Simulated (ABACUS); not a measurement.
# RuW (P-6m2) in ABACUS: a series of runs

The runs below take RuW through equation of state, with LDA.

Everything below comes from runs of ABACUS 3.10.1. Logs are shortened: lines on timing, memory, paths and dates and some standing lists are left out, and cuts for length are marked.

## (1) The structure

It takes space group P-6m2 (No. 187, hexagonal). Conventional cell: a = 2.767 Å, b = 2.767 Å, c = 4.462 Å, α = 90.00°, β = 90.00°, γ = 120.00°. W (site symmetry -6m2) has 6 Ru at 2.74 Å and 6 W at 2.77 Å as nearest neighbours. Ru (site symmetry -6m2) has 6 W at 2.74 Å and 6 Ru at 2.77 Å as nearest neighbours.

The cell comes from a database or a generator and needn't be the stable form of this composition.

## (2) Equation of state, LDA, 13.90 Å³/atom (volume scaled by 0.94)

File run_abacus.py:

```python
"""ABACUS run from a structure file: ASE reads it, the script writes STRU, KPT and INPUT."""
import re
import subprocess
import spglib
from ase import Atoms
from ase.io import read
from ase.units import Bohr

atoms = read("RuW.cif")
cell, frac, numbers = spglib.standardize_cell((atoms.cell[:], atoms.get_scaled_positions(), atoms.numbers), to_primitive=True, symprec=1e-4)
atoms = Atoms(numbers=numbers, cell=cell, scaled_positions=frac, pbc=True)  # the primitive cell
atoms = atoms[(-atoms.numbers).argsort(kind="stable")]  # ABACUS lists atoms element by element
pseudo = {'W': 'W_ONCV_PBE-1.2.upf', 'Ru': 'Ru_ONCV_PBE-1.2.upf'}
orbital = {}
magmoms = None
kmesh = [8, 8, 4]
params = {
    'suffix': 'RuW',
    'calculation': 'scf',
    'basis_type': 'pw',
    'pseudo_dir': './',
    'symmetry': 1,
    'dft_functional': 'pz',
    'ecutwfc': 84,
    'pseudo_rcut': 7,
    'nspin': 1,
    'nbands': 27,
    'ks_solver': 'dav',
    'smearing_method': 'fd',
    'smearing_sigma': 0.00367493,
    'scf_thr': 1e-08,
    'scf_nmax': 100,
    'mixing_type': 'broyden',
    'mixing_beta': 0.7,
    'cal_force': 1,
    'cal_stress': 1,
    'kpar': 4,
}

symbols = atoms.get_chemical_symbols()
elements = list(dict.fromkeys(symbols))
lines = ["ATOMIC_SPECIES"] + [f"{e} {atoms.get_masses()[symbols.index(e)]:.4f} {pseudo[e]}" for e in elements]
if orbital:
    lines += ["", "NUMERICAL_ORBITAL"] + [orbital[e] for e in elements]
lines += ["", "LATTICE_CONSTANT", f"{1 / Bohr:.10f}", "", "LATTICE_VECTORS"]
lines += [" ".join(f"{x:.10f}" for x in v) for v in atoms.cell]
lines += ["", "ATOMIC_POSITIONS", "Direct"]
for e in elements:
    lines += ["", e, "0.0", str(symbols.count(e))]
    for i, p in enumerate(atoms.get_scaled_positions(wrap=False)):
        if symbols[i] == e:
            mag = "" if magmoms is None else " mag " + " ".join(str(x) for x in (magmoms[i] if isinstance(magmoms[i], list) else [magmoms[i]]))
            lines.append(" ".join(f"{x:.10f}" for x in p) + " 1 1 1" + mag)
open("STRU", "w").write("\n".join(lines) + "\n")
open("KPT", "w").write("K_POINTS\n0\nGamma\n%d %d %d 0 0 0\n" % tuple(kmesh))
open("INPUT", "w").write("INPUT_PARAMETERS\n" + "".join(f"{k:<20s}{v}\n" for k, v in params.items()))

done = subprocess.run(['mpirun', '-np', '4', 'abacus'])
if done.returncode:
    raise SystemExit(done.returncode)
log = open("OUT.RuW/running_scf.log").read()
print("final energy (eV):", re.findall(r"FINAL_ETOT_IS (\S+)", log))
```

File RuW.cif:

```cif
data_RuW
_cell_length_a 2.71032726
_cell_length_b 2.71032726
_cell_length_c 4.37114826
_cell_angle_alpha 90.00000000
_cell_angle_beta 90.00000000
_cell_angle_gamma 120.00000000
_space_group_name_H-M_alt 'P-6m2'
_space_group_name_Hall 'P -6 2'
_space_group_IT_number 187
loop_
_space_group_symop_operation_xyz
'x,y,z'
'-x+y,-x,-z'
'-y,x-y,z'
'x,y,-z'
'-x+y,-x,z'
'-y,x-y,-z'
'-y,-x,-z'
'x,x-y,z'
'-x+y,y,-z'
'-y,-x,z'
'x,x-y,-z'
'-x+y,y,z'
loop_
_atom_site_label
_atom_site_type_symbol
_atom_site_symmetry_multiplicity
_atom_site_Wyckoff_symbol
_atom_site_fract_x
_atom_site_fract_y
_atom_site_fract_z
_atom_site_occupancy
W1 W 1 e 0.6666666667 0.3333333333 0.0000000000 1
Ru1 Ru 1 b 0.0000000000 0.0000000000 0.5000000000 1
```

Potentials or basis: SG15 ONCV 1.2 PBE, plane waves.

The run is started by

```sh
$ OMP_NUM_THREADS=1 python run_abacus.py > log
```

running log:

```text
ABACUS v3.10.1

               Atomic-orbital Based Ab-initio Computation at UStc

 ------------------------------------------------------------------------------------

 READING GENERAL INFORMATION
                           global_out_dir = OUT.RuW/
                           global_in_card = INPUT
                               pseudo_dir = ./
                              orbital_dir =
                                    DSIZE = 4
                                    GSIZE = 1

 READING UNITCELL INFORMATION
                                    ntype = 2
                  lattice constant (Bohr) = 1.88973
              lattice constant (Angstrom) = 1

 READING ATOM TYPE 1
                               atom label = W
                      L=0, number of zeta = 1
                      L=1, number of zeta = 1
                      L=2, number of zeta = 1
             number of atom for this type = 1

 READING ATOM TYPE 2
                               atom label = Ru
                      L=0, number of zeta = 1
                      L=1, number of zeta = 1
                      L=2, number of zeta = 1
             number of atom for this type = 1

                        TOTAL ATOM NUMBER = 2
DIRECT COORDINATES
    atom                   x                   y                   z     mag                  vx                  vy                  vz
taud_W1            0.6666666667        0.3333333333        0.0000000000  0.0000        0.0000000000        0.0000000000        0.0000000000
taud_Ru1            0.0000000000        0.0000000000        0.5000000000  0.0000        0.0000000000        0.0000000000        0.0000000000

                          Volume (Bohr^3) = 187.658
                             Volume (A^3) = 27.808

 Lattice vectors: (Cartesian coordinate: in unit of a_0)
             +2.71033                  +0                  +0
             -1.35516            +2.34721                  +0
                   +0                  +0            +4.37115
 Reciprocal vectors: (Cartesian coordinate: in unit of 2 pi/a_0)
            +0.368959           +0.213019                  -0
                   -0           +0.426037                  -0
                   +0                  -0           +0.228773
 The esolver type has been set to : ksdft_pw

                PAO radial cut off (Bohr) = 7

 Read in pseudopotential file is W_ONCV_PBE-1.2.upf
                     pseudopotential type = NC
          exchange-correlation functional = PBE
                 nonlocal core correction = 0
                        valence electrons = 28
                                     lmax = 3
                           number of zeta = 0
                     number of projectors = 8
                           L of projector = 0
                           L of projector = 0
                           L of projector = 1
                           L of projector = 1
                           L of projector = 2
                           L of projector = 2
                           L of projector = 3
                           L of projector = 3
 XC functional updated to : pz
          exchange-correlation functional = PZ
                PAO radial cut off (Bohr) = 7

 Read in pseudopotential file is Ru_ONCV_PBE-1.2.upf
                     pseudopotential type = NC
          exchange-correlation functional = PBE
                 nonlocal core correction = 0
                        valence electrons = 16
                                     lmax = 2
                           number of zeta = 0
                     number of projectors = 6
                           L of projector = 0
                           L of projector = 0
                           L of projector = 1
                           L of projector = 1
                           L of projector = 2
                           L of projector = 2
 XC functional updated to : pz
          exchange-correlation functional = PZ
     initial pseudo atomic orbital number = 0

 SETUP THE ELECTRONS NUMBER
             electron number of element W = 28
       total electron number of element W = 28
            electron number of element Ru = 16
      total electron number of element Ru = 16
            AUTOSET number of electrons:  = 44
                           occupied bands = 22
                                   NBANDS = 27
                                   NLOCAL = 18

%%%%%%%%%%%%%%%%%%%%%%%%%%%%%%%%%%%%%%%%%%%%%%%%%%%%%%%%%%%%%%%%%%%%%%%%%%%%%%%%%%%%%%%%%%%%%%%%%%%%%%%%%%
 Warning: the number of valence electrons in pseudopotential > 6 for W: [Xe] 4f14 5d4 6s2
 Warning: the number of valence electrons in pseudopotential > 8 for Ru: [Kr] 4d7 5s1
 Pseudopotentials with additional electrons can yield (more) accurate outcomes, but may be less efficient.
 If you're confident that your chosen pseudopotential is appropriate, you can safely ignore this warning.
%%%%%%%%%%%%%%%%%%%%%%%%%%%%%%%%%%%%%%%%%%%%%%%%%%%%%%%%%%%%%%%%%%%%%%%%%%%%%%%%%%%%%%%%%%%%%%%%%%%%%%%%%%

 SETUP THE PLANE WAVE BASIS
 energy cutoff for charge/potential (unit:Ry) = 336
[... 65 lines left out ...]
                                       C6 = 0
                                       S1 = 4
                                       S3 = 2
                                       S4 = 0
                                       S6 = 0
               POINT GROUP IN SPACE GROUP = D_3h

 SETUP K-POINTS
                                    nspin = 1
                   Input type of k points = Monkhorst-Pack(Gamma)
                                   nkstot = 256
                       right hand lattice = 1
(for reciprocal lattice: )
                             BRAVAIS TYPE = 4
                     BRAVAIS LATTICE NAME = 04. Hexagonal cell
                                    ibrav = 4
                       right hand lattice = 1
(for k-lattice: )
                             BRAVAIS TYPE = 4
                     BRAVAIS LATTICE NAME = 04. Hexagonal cell
                                    ibrav = 4
                       right hand lattice = 1
                        ROTATION MATRICES = 24
                               nkstot_ibz = 30
K-POINTS REDUCTION ACCORDING TO SYMMETRY
     IBZ    DIRECT_X    DIRECT_Y    DIRECT_Z  WEIGHT  ibz2bz
       1  0.00000000  0.00000000  0.00000000  0.0039       0
       2 -0.12500000  0.12500000  0.00000000  0.0234       1
       3 -0.25000000  0.25000000  0.00000000  0.0234       2
       4 -0.37500000  0.37500000  0.00000000  0.0234       3
       5  0.50000000  0.50000000  0.00000000  0.0117       4
       6 -0.12500000  0.25000000  0.00000000  0.0234       9
[... 22 lines left out ...]
      29  0.50000000  0.25000000  0.50000000  0.0234     146
      30  0.37500000  0.37500000  0.50000000  0.0234     147

                               nkstot now = 30
[... K-POINTS DIRECT COORDINATES: 30 rows ...]

           k-point number in this process = 8
       minimum distributed K point number = 7
[... stars of the k points ...]

[... K-POINTS CARTESIAN COORDINATES: 8 rows ...]

[... K-POINTS DIRECT COORDINATES: 8 rows ...]

 SETUP PLANE WAVES FOR WAVE FUNCTIONS
     energy cutoff for wavefunc (unit:Ry) = 84
              fft grid for wave functions = [ 30, 30, 50 ]
                    number of plane waves = 3573
                         number of sticks = 199

 PARALLEL PW FOR WAVE FUNCTIONS
     PROC   COLUMNS(POT)             PW
        1            199           3573
 --------------- sum -------------------
        1            199           3573

 SETUP NONLOCAL PSEUDOPOTENTIALS IN PLANE WAVE BASIS
 W non-local projectors:
 projector 1 L=0
 projector 2 L=0
 projector 3 L=1
 projector 4 L=1
 projector 5 L=2
 projector 6 L=2
 projector 7 L=3
 projector 8 L=3
 Ru non-local projectors:
 projector 1 L=0
 projector 2 L=0
 projector 3 L=1
 projector 4 L=1
 projector 5 L=2
 projector 6 L=2
      TOTAL NUMBER OF NONLOCAL PROJECTORS = 50

 Init Non-Local PseudoPotential table :
 Init Non-Local-Pseudopotential done.

                                     npwx = 2455

 -------------------------------------------
 SELF-CONSISTENT
 -------------------------------------------
                                 init_chg = atomic

 PW ALGORITHM --------------- ION=   1  ELEC=   1--------------------------------
 Notice: Threshold on eigenvalues was too large.
 hsover_error=0.44 > DRHO=0.218268
 Origin diag ethr = 0.01
 New diag ethr = 0.000496063

 Density error is 0.211405832073
                          Error Threshold = 0.00049606334626
----------------------------------------------------------
     Energy           Rydberg                 eV
----------------------------------------------------------
 E_KohnSham     -731.7845010743      -9956.4389226973
 E_Harris       -740.7345555229      -10078.2106606085
 E_Fermi        2.3572075897         32.0714545889
----------------------------------------------------------
[... 75 lines left out ...]
 Density error is 8.07150957215e-09
                          Error Threshold = 7.99082354118e-10
----------------------------------------------------------
     Energy           Rydberg                 eV
----------------------------------------------------------
 E_KohnSham     -731.8642402122      -9957.5238293267
 E_KS(sigma->0) -731.8639647826      -9957.5200819153
 E_Harris       -731.8636109474      -9957.5152677395
 E_band         13.7123958461        186.5667167386
 E_one_elec     -168.8335401984      -2297.0981602103
 E_Hartree      131.8153928757       1793.4404272175
 E_xc           -61.7432400329       -840.0598774289
 E_Ewald        -633.1023019975      -8613.7987240822
 E_entropy(-TS) -0.0005508591        -0.0074948229
 E_descf        0.0000000000         0.0000000000
 E_exx          0.0000000000         0.0000000000
 E_Fermi        2.3084551382         31.4081434571
----------------------------------------------------------

 charge density convergence is achieved
 final etot is -9957.5238293 eV
 EFERMI = 31.408143457 eV

 STATE ENERGY(eV) AND OCCUPATIONS    NSPIN == 1
 1/8 kpoint (Cartesian) = 0.0000 0.0000 0.0000 (2455 pws)
       1       -42.1008     0.00781250
       2       -41.1196     0.00781250
       3       -11.1306     0.00781250
       4       -10.6590     0.00781250
       5       -10.6590     0.00781250
       6       -6.24760     0.00781250
[... 164 lines left out ...]
      26        35.5769    2.89266e-38
      27        39.7306    2.41524e-74

[... levels at 2 further k points ...]

------------------------------------------------------------------------------------------
 TOTAL-FORCE (eV/Angstrom)
------------------------------------------------------------------------------------------
                        W1         0.0000000000         0.0000000000         0.0000000000
                       Ru1         0.0000000000         0.0000000000         0.0000000000
------------------------------------------------------------------------------------------

----------------------------------------------------------------
 TOTAL-STRESS (KBAR)
----------------------------------------------------------------
        35.3969243869         0.0000000000        -0.0000000000
         0.0000000000        35.3969243877        -0.0000000000
         0.0000000000        -0.0000000000        10.6852011471
----------------------------------------------------------------
 TOTAL-PRESSURE: 27.159683 KBAR

 --------------------------------------------
 !FINAL_ETOT_IS -9957.5238293267466361 eV
 --------------------------------------------
```

It took 6.4 s on 4 MPI ranks of AMD EPYC 9R45 (Zen 5), shared host; peak memory 0.36 GiB.

Results:

| Quantity | Value |
| --- | --- |
| Free energy | -9957.5238 eV |
| Pressure | 2.7 GPa |
| Band gap on the k mesh | none (metal or under the smearing width) |

Caveat: the potentials were made for another functional, which shifts forces and pressure.

## (3) Equation of state, LDA, 14.50 Å³/atom (volume scaled by 0.98)

run_abacus.py is that of step 2.

Changes to RuW.cif since step 2:

```diff
@@ -1,5 +1,5 @@
 data_RuW
-_cell_length_a 2.71032726
-_cell_length_b 2.71032726
-_cell_length_c 4.37114826
+_cell_length_a 2.74823884
+_cell_length_b 2.74823884
+_cell_length_c 4.43229112
 _cell_angle_alpha 90.00000000
```

Potentials or basis: SG15 ONCV 1.2 PBE, plane waves.

The run is started by

```sh
$ OMP_NUM_THREADS=1 python run_abacus.py > log
```

Wall time 4.4 s (4 MPI ranks of AMD EPYC 9R45 (Zen 5), shared host); peak memory 0.36 GiB.

Results (log left out):

| Quantity | Value |
| --- | --- |
| Free energy | -9957.4906 eV |
| Pressure | -11.3 GPa |
| Band gap on the k mesh | none (metal or under the smearing width) |

Caveat: the potentials were made for another functional, which shifts forces and pressure.

## (4) Equation of state, LDA, 15.09 Å³/atom (volume scaled by 1.02)

run_abacus.py is that of step 3.

Changes to RuW.cif since step 3:

```diff
@@ -1,5 +1,5 @@
 data_RuW
-_cell_length_a 2.74823884
-_cell_length_b 2.74823884
-_cell_length_c 4.43229112
+_cell_length_a 2.78513236
+_cell_length_b 2.78513236
+_cell_length_c 4.49179206
 _cell_angle_alpha 90.00000000
```

The run is started by

```sh
$ OMP_NUM_THREADS=1 python run_abacus.py > log
```

Wall time 4.5 s (4 MPI ranks of AMD EPYC 9R45 (Zen 5), shared host); peak memory 0.4 GiB.

The run converged. Its results:

- Free energy: -9957.3654 eV
- Pressure: -22.3 GPa
- Band gap on the k mesh: none (metal or under the smearing width)

Caveat: the potentials were made for another functional, which shifts forces and pressure.

## (5) Equation of state, LDA, 15.68 Å³/atom (volume scaled by 1.06)

run_abacus.py is that of step 4.

Changes to RuW.cif since step 4:

```diff
@@ -1,5 +1,5 @@
 data_RuW
-_cell_length_a 2.78513236
-_cell_length_b 2.78513236
-_cell_length_c 4.49179206
+_cell_length_a 2.82107351
+_cell_length_b 2.82107351
+_cell_length_c 4.54975706
 _cell_angle_alpha 90.00000000
```

The run is started by

```sh
$ OMP_NUM_THREADS=1 python run_abacus.py > log
```

Wall time 4.9 s (4 MPI ranks of AMD EPYC 9R45 (Zen 5), shared host); peak memory 0.4 GiB.

Results (log left out):

```yaml
Free_energy: -9957.1672 eV
Pressure: -31.1 GPa
Band_gap_on_the_k_mesh: none (metal or under the smearing width)
```

Caveat: the potentials were made for another functional, which shifts forces and pressure.

## (6) Equation of state, LDA

Potentials or basis: SG15 ONCV 1.2 PBE, plane waves.

This step only gathers the single runs of the series.

Results:

```
Equilibrium volume                        : 14.01 Å³/atom
Bulk modulus at fixed shape and positions : 354 GPa
Pressure derivative of the bulk modulus   : 4.5 (rough: it moves with the points fitted)
```

Energy against volume, from the lowest point:
| volume (Å³/atom) | energy (meV/atom) |
| --- | --- |
| 13.904 | 0.00 |
| 14.496 | 16.63 |
| 15.087 | 79.22 |
| 15.679 | 178.33 |

Caveat: the cell was scaled at fixed shape and fractional positions, which overstates the stiffness of a crystal with free parameters, most of all of layers and chains; the potentials were made for another functional, which shifts forces and pressure.
